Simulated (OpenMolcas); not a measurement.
# Pm³⁺: CASSCF and CASPT2 terms and fine-structure levels, part 2 of 3

Aim: the low terms and levels of Pm³⁺, with their order and spacing, then second-order correlation under several settings.

OpenMolcas 26.06; ANO-RCC-VDZ, DKH3, active space 4 electrons in 7 orbitals (4f), orbitals: per spin and parity.

## (7) CASPT2: IPEA 0.2, real shift 0.15 (closed shells correlated: 5s 5p), extended multistate

The input, a.inp:

```
>>> COPY JOB001 $Project.JobIph
&CASPT2
XMultistate=30 1 2 3 4 5 6 7 8 9 10 11 12 13 14 15 16 17 18 19 20 21 22
23 24 25 26 27 28 29 30
Frozen=14 9
IPEA=0.2
Shift=0.15
MaxIter=60
WThr=0.0 0.3 0.05
PrWF=0.5
NoMix
>>> COPY JOB002 $Project.JobIph
&CASPT2
XMultistate=26 1 2 3 4 5 6 7 8 9 10 11 12 13 14 15 16 17 18 19 20 21 22
23 24 25 26
Frozen=14 9
IPEA=0.2
Shift=0.15
MaxIter=60
WThr=0.0 0.3 0.05
PrWF=0.5
NoMix
```

The log of the run:

```text
Orbital specifications:
      -----------------------

      Symmetry species                           1   2
                                                ag  au
      Frozen orbitals                           14   9
      Inactive orbitals                          1   3
      Active orbitals                            0   7
      Secondary orbitals                        12  13
      Deleted orbitals                           0   0
      Number of basis functions                 27  32
Type of calculation                        XMS-CASPT2
      Fock operator                              state-average
      IPEA shift                                 0.20
      Real shift                                 0.15
      Imaginary shift                            0.00
      The input orbitals will be transformed to quasi-canonical
      The input states will be rotated to diagonalize the Fock operator
Reference energy:      -10015.6365625696
      E2 (Non-variational):      -0.1928546813
      Shift correction:          -0.0092457638
      E2 (Variational):          -0.2021004451
      Total energy:          -10015.8386630147
      Residual norm:              0.0000003146
      Reference weight:           0.94194
      Contributions to the CASPT2 correlation energy
      Active & Virtual Only:         -0.0197281288
      One Inactive Excited:          -0.0458311773
      Two Inactive Excited:          -0.1272953752
Reference energy:      -10015.6365625696
      E2 (Non-variational):      -0.1897895618
      Shift correction:          -0.0089517161
      E2 (Variational):          -0.1987412780
      Total energy:          -10015.8353038476
      Residual norm:              0.0000008102
      Reference weight:           0.94368
      Contributions to the CASPT2 correlation energy
      Active & Virtual Only:         -0.0189365323
      One Inactive Excited:          -0.0436377663
      Two Inactive Excited:          -0.1272152632
::    XMS-CASPT2 Root  1     Total energy: -10015.83240844
::    XMS-CASPT2 Root  2     Total energy: -10015.83218734
::    XMS-CASPT2 Root  3     Total energy: -10015.83206061
::    XMS-CASPT2 Root  4     Total energy: -10015.83193005
::    XMS-CASPT2 Root  5     Total energy: -10015.83176482
::    XMS-CASPT2 Root  6     Total energy: -10015.83139636
::    XMS-CASPT2 Root  7     Total energy: -10015.83138634
::    XMS-CASPT2 Root  8     Total energy: -10015.83133155
::    XMS-CASPT2 Root  9     Total energy: -10015.83124034
::    XMS-CASPT2 Root 10     Total energy: -10015.83116646
::    XMS-CASPT2 Root 11     Total energy: -10015.83112282
::    XMS-CASPT2 Root 12     Total energy: -10015.83110350
::    XMS-CASPT2 Root 13     Total energy: -10015.83094329
::    XMS-CASPT2 Root 14     Total energy: -10015.76926093
::    XMS-CASPT2 Root 15     Total energy: -10015.76918461
::    XMS-CASPT2 Root 16     Total energy: -10015.76852796
::    XMS-CASPT2 Root 17     Total energy: -10015.76837570
::    XMS-CASPT2 Root 18     Total energy: -10015.76830375
::    XMS-CASPT2 Root 19     Total energy: -10015.76815032
::    XMS-CASPT2 Root 20     Total energy: -10015.76803502
::    XMS-CASPT2 Root 21     Total energy: -10015.76709368
::    XMS-CASPT2 Root 22     Total energy: -10015.73323743
::    XMS-CASPT2 Root 23     Total energy: -10015.73305745
::    XMS-CASPT2 Root 24     Total energy: -10015.73244942
::    XMS-CASPT2 Root 25     Total energy: -10015.73235129
::    XMS-CASPT2 Root 26     Total energy: -10015.73229361
::    XMS-CASPT2 Root 27     Total energy: -10015.73183553
::    XMS-CASPT2 Root 28     Total energy: -10015.73136803
::    XMS-CASPT2 Root 29     Total energy: -10015.73125580
::    XMS-CASPT2 Root 30     Total energy: -10015.73116971
Orbital specifications:
      -----------------------

      Symmetry species                           1   2
                                                ag  au
      Frozen orbitals                           14   9
      Inactive orbitals                          1   3
      Active orbitals                            0   7
      Secondary orbitals                        12  13
      Deleted orbitals                           0   0
      Number of basis functions                 27  32
Type of calculation                        XMS-CASPT2
      Fock operator                              state-average
      IPEA shift                                 0.20
      Real shift                                 0.15
      Imaginary shift                            0.00
      The input orbitals will be transformed to quasi-canonical
      The input states will be rotated to diagonalize the Fock operator
Reference energy:      -10015.5533839941
      E2 (Non-variational):      -0.1919158614
      Shift correction:          -0.0091467372
      E2 (Variational):          -0.2010625986
      Total energy:          -10015.7544465927
      Residual norm:              0.0000003151
      Reference weight:           0.94253
      Contributions to the CASPT2 correlation energy
      Active & Virtual Only:         -0.0230275999
      One Inactive Excited:          -0.0416206666
      Two Inactive Excited:          -0.1272675949
Reference energy:      -10015.5533839941
      E2 (Non-variational):      -0.1899914506
      Shift correction:          -0.0089191736
      E2 (Variational):          -0.1989106241
      Total energy:          -10015.7522946182
      Residual norm:              0.0000002459
      Reference weight:           0.94388
      Contributions to the CASPT2 correlation energy
      Active & Virtual Only:         -0.0218264898
      One Inactive Excited:          -0.0411062249
      Two Inactive Excited:          -0.1270587358
::    XMS-CASPT2 Root  1     Total energy: -10015.75297279
::    XMS-CASPT2 Root  2     Total energy: -10015.75278258
::    XMS-CASPT2 Root  3     Total energy: -10015.75245844
::    XMS-CASPT2 Root  4     Total energy: -10015.75243281
::    XMS-CASPT2 Root  5     Total energy: -10015.75232932
::    XMS-CASPT2 Root  6     Total energy: -10015.75224422
::    XMS-CASPT2 Root  7     Total energy: -10015.75212827
::    XMS-CASPT2 Root  8     Total energy: -10015.75204671
::    XMS-CASPT2 Root  9     Total energy: -10015.75202192
::    XMS-CASPT2 Root 10     Total energy: -10015.75183653
::    XMS-CASPT2 Root 11     Total energy: -10015.75174395
::    XMS-CASPT2 Root 12     Total energy: -10015.75166558
::    XMS-CASPT2 Root 13     Total energy: -10015.75149900
::    XMS-CASPT2 Root 14     Total energy: -10015.75131205
::    XMS-CASPT2 Root 15     Total energy: -10015.75123408
::    XMS-CASPT2 Root 16     Total energy: -10015.73377279
::    XMS-CASPT2 Root 17     Total energy: -10015.73358906
::    XMS-CASPT2 Root 18     Total energy: -10015.73353651
::    XMS-CASPT2 Root 19     Total energy: -10015.73349316
::    XMS-CASPT2 Root 20     Total energy: -10015.73327618
::    XMS-CASPT2 Root 21     Total energy: -10015.73321798
::    XMS-CASPT2 Root 22     Total energy: -10015.73318931
::    XMS-CASPT2 Root 23     Total energy: -10015.73299850
::    XMS-CASPT2 Root 24     Total energy: -10015.73292715
::    XMS-CASPT2 Root 25     Total energy: -10015.73265312
::    XMS-CASPT2 Root 26     Total energy: -10015.73260488
```

This run took 21 s in all on 1 thread, shared host.


Levels with spin-orbit coupling, from the RASSI matrix with the averaged CASPT2 term energies on its diagonal:

| Configuration | Term | J | E (eV) | g | Leading % | Second |
| --- | --- | --- | --- | --- | --- | --- |
| 4f⁴ | ⁵I | 4 | 0.0000 | 0.603 | 98 | 2 ³H |
| 4f⁴ | ⁵I | 5 | 0.1983 | 0.901 | 99 |  |
| 4f⁴ | ⁵I | 6 | 0.419 | 1.071 | 99 |  |
| 4f⁴ | ⁵I | 7 | 0.652 | 1.177 | 99 |  |
| 4f⁴ | ⁵I | 8 | 0.891 | 1.247 | 97 | 3 ³K |
| 4f⁴ | ⁵F | 1 | 1.982 | -0.002 | 100 |  |
| 4f⁴ | ⁵F | 2 | 2.051 | 1.000 | 100 |  |
| 4f⁴ | ⁵F | 3 | 2.154 | 1.251 | 100 |  |
| 4f⁴ | ⁵F | 4 | 2.291 | 1.351 | 100 |  |
| 4f⁴ | ⁵S | 2 | 2.296 | 2.002 | 100 |  |
| 4f⁴ | ³K | 6 | 2.446 | 0.858 | 100 |  |
| 4f⁴ | ⁵F | 5 | 2.462 | 1.401 | 100 |  |

## (8) CASPT2: IPEA 0.4, real shift 0.4 (closed shells correlated: none)

The input, a.inp:

```
>>> COPY JOB001 $Project.JobIph
&CASPT2
Multistate=30 1 2 3 4 5 6 7 8 9 10 11 12 13 14 15 16 17 18 19 20 21 22
23 24 25 26 27 28 29 30
NoMult
Frozen=15 12
IPEA=0.4
Shift=0.4
MaxIter=60
WThr=0.0 0.3 0.05
PrWF=0.5
NoMix
>>> COPY JOB002 $Project.JobIph
&CASPT2
Multistate=26 1 2 3 4 5 6 7 8 9 10 11 12 13 14 15 16 17 18 19 20 21 22
23 24 25 26
NoMult
Frozen=15 12
IPEA=0.4
Shift=0.4
MaxIter=60
WThr=0.0 0.3 0.05
PrWF=0.5
NoMix
```

The log of the run:

```text
Orbital specifications:
      -----------------------

      Symmetry species                           1   2
                                                ag  au
      Frozen orbitals                           15  12
      Inactive orbitals                          0   0
      Active orbitals                            0   7
      Secondary orbitals                        12  13
      Deleted orbitals                           0   0
      Number of basis functions                 27  32
Type of calculation                        SS-CASPT2
      Fock operator                              state-specific
      IPEA shift                                 0.40
      Real shift                                 0.40
      Imaginary shift                            0.00
      The input orbitals will be transformed to quasi-canonical
Reference energy:      -10015.6365625696
      E2 (Non-variational):      -0.0143921145
      Shift correction:          -0.0018766226
      E2 (Variational):          -0.0162687371
      Total energy:          -10015.6528313068
      Residual norm:              0.0000001969
      Reference weight:           0.99533
      Contributions to the CASPT2 correlation energy
      Active & Virtual Only:         -0.0143921145
      One Inactive Excited:           0.0000000000
      Two Inactive Excited:           0.0000000000
Reference energy:      -10015.6365625696
      E2 (Non-variational):      -0.0144782959
      Shift correction:          -0.0019078671
      E2 (Variational):          -0.0163861630
      Total energy:          -10015.6529487326
      Residual norm:              0.0000002337
      Reference weight:           0.99525
      Contributions to the CASPT2 correlation energy
      Active & Virtual Only:         -0.0144782959
      One Inactive Excited:           0.0000000000
      Two Inactive Excited:           0.0000000000
::    CASPT2 Root  1     Total energy: -10015.65283131
::    CASPT2 Root  2     Total energy: -10015.65294873
::    CASPT2 Root  3     Total energy: -10015.65312500
::    CASPT2 Root  4     Total energy: -10015.65312507
::    CASPT2 Root  5     Total energy: -10015.65271203
::    CASPT2 Root  6     Total energy: -10015.65291308
::    CASPT2 Root  7     Total energy: -10015.65256083
::    CASPT2 Root  8     Total energy: -10015.65294955
::    CASPT2 Root  9     Total energy: -10015.65294199
::    CASPT2 Root 10     Total energy: -10015.65286866
::    CASPT2 Root 11     Total energy: -10015.65285684
::    CASPT2 Root 12     Total energy: -10015.65355348
::    CASPT2 Root 13     Total energy: -10015.65350654
::    CASPT2 Root 14     Total energy: -10015.58572695
::    CASPT2 Root 15     Total energy: -10015.58574939
::    CASPT2 Root 16     Total energy: -10015.58532609
::    CASPT2 Root 17     Total energy: -10015.58481668
::    CASPT2 Root 18     Total energy: -10015.58514215
::    CASPT2 Root 19     Total energy: -10015.58573141
::    CASPT2 Root 20     Total energy: -10015.58575673
::    CASPT2 Root 21     Total energy: -10015.58572755
::    CASPT2 Root 22     Total energy: -10015.54680563
::    CASPT2 Root 23     Total energy: -10015.54669256
::    CASPT2 Root 24     Total energy: -10015.54672204
::    CASPT2 Root 25     Total energy: -10015.54657395
::    CASPT2 Root 26     Total energy: -10015.54658102
::    CASPT2 Root 27     Total energy: -10015.54658319
::    CASPT2 Root 28     Total energy: -10015.54659437
::    CASPT2 Root 29     Total energy: -10015.54663218
::    CASPT2 Root 30     Total energy: -10015.54662965
Orbital specifications:
      -----------------------

      Symmetry species                           1   2
                                                ag  au
      Frozen orbitals                           15  12
      Inactive orbitals                          0   0
      Active orbitals                            0   7
      Secondary orbitals                        12  13
      Deleted orbitals                           0   0
      Number of basis functions                 27  32
Type of calculation                        SS-CASPT2
      Fock operator                              state-specific
      IPEA shift                                 0.40
      Real shift                                 0.40
      Imaginary shift                            0.00
      The input orbitals will be transformed to quasi-canonical
Reference energy:      -10015.5533839941
      E2 (Non-variational):      -0.0184594040
      Shift correction:          -0.0026715360
      E2 (Variational):          -0.0211309400
      Total energy:          -10015.5745149341
      Residual norm:              0.0000002491
      Reference weight:           0.99337
      Contributions to the CASPT2 correlation energy
      Active & Virtual Only:         -0.0184594040
      One Inactive Excited:           0.0000000000
      Two Inactive Excited:           0.0000000000
Reference energy:      -10015.5533839941
      E2 (Non-variational):      -0.0182943618
      Shift correction:          -0.0026207027
      E2 (Variational):          -0.0209150645
      Total energy:          -10015.5742990586
      Residual norm:              0.0000002195
      Reference weight:           0.99349
      Contributions to the CASPT2 correlation energy
      Active & Virtual Only:         -0.0182943618
      One Inactive Excited:           0.0000000000
      Two Inactive Excited:           0.0000000000
::    CASPT2 Root  1     Total energy: -10015.57451493
::    CASPT2 Root  2     Total energy: -10015.57429906
::    CASPT2 Root  3     Total energy: -10015.57391745
::    CASPT2 Root  4     Total energy: -10015.57406314
::    CASPT2 Root  5     Total energy: -10015.57462095
::    CASPT2 Root  6     Total energy: -10015.57399674
::    CASPT2 Root  7     Total energy: -10015.57421590
::    CASPT2 Root  8     Total energy: -10015.57393729
::    CASPT2 Root  9     Total energy: -10015.57387334
::    CASPT2 Root 10     Total energy: -10015.57410416
::    CASPT2 Root 11     Total energy: -10015.57432404
::    CASPT2 Root 12     Total energy: -10015.57403819
::    CASPT2 Root 13     Total energy: -10015.57406905
::    CASPT2 Root 14     Total energy: -10015.57418194
::    CASPT2 Root 15     Total energy: -10015.57405864
::    CASPT2 Root 16     Total energy: -10015.55340823
::    CASPT2 Root 17     Total energy: -10015.55339724
::    CASPT2 Root 18     Total energy: -10015.55348734
::    CASPT2 Root 19     Total energy: -10015.55340623
::    CASPT2 Root 20     Total energy: -10015.55339587
::    CASPT2 Root 21     Total energy: -10015.55341839
::    CASPT2 Root 22     Total energy: -10015.55343587
::    CASPT2 Root 23     Total energy: -10015.55355941
::    CASPT2 Root 24     Total energy: -10015.55353854
::    CASPT2 Root 25     Total energy: -10015.55349648
::    CASPT2 Root 26     Total energy: -10015.55349719
```

Time for this run: 5.3 s (1 thread, shared host).


The roots that group into whole terms:

```
configuration  term  E (eV)  spread (cm-1)
          4f⁴    ⁵I  0.0000            218
          4f⁴    ⁵F   1.835            159
          4f⁴    ⁵S   1.851              0
          4f⁴    ³K   2.145            164
```

Levels with spin-orbit coupling, from the RASSI matrix with the averaged CASPT2 term energies on its diagonal:

```tsv
Configuration	Term	J	E (eV)	g	Leading %
4f⁴	⁵I	4	0.0000	0.603	98
4f⁴	⁵I	5	0.1980	0.901	99
4f⁴	⁵I	6	0.418	1.071	99
4f⁴	⁵I	7	0.651	1.177	99
4f⁴	⁵I	8	0.890	1.247	97
4f⁴	⁵F	1	2.102	-0.002	100
4f⁴	⁵F	2	2.171	1.000	100
4f⁴	⁵F	3	2.274	1.251	100
4f⁴	⁵S	2	2.393	2.002	100
4f⁴	⁵F	4	2.411	1.351	100
4f⁴	³K	6	2.427	0.858	100
```

(Continued in part 3 of 3.)
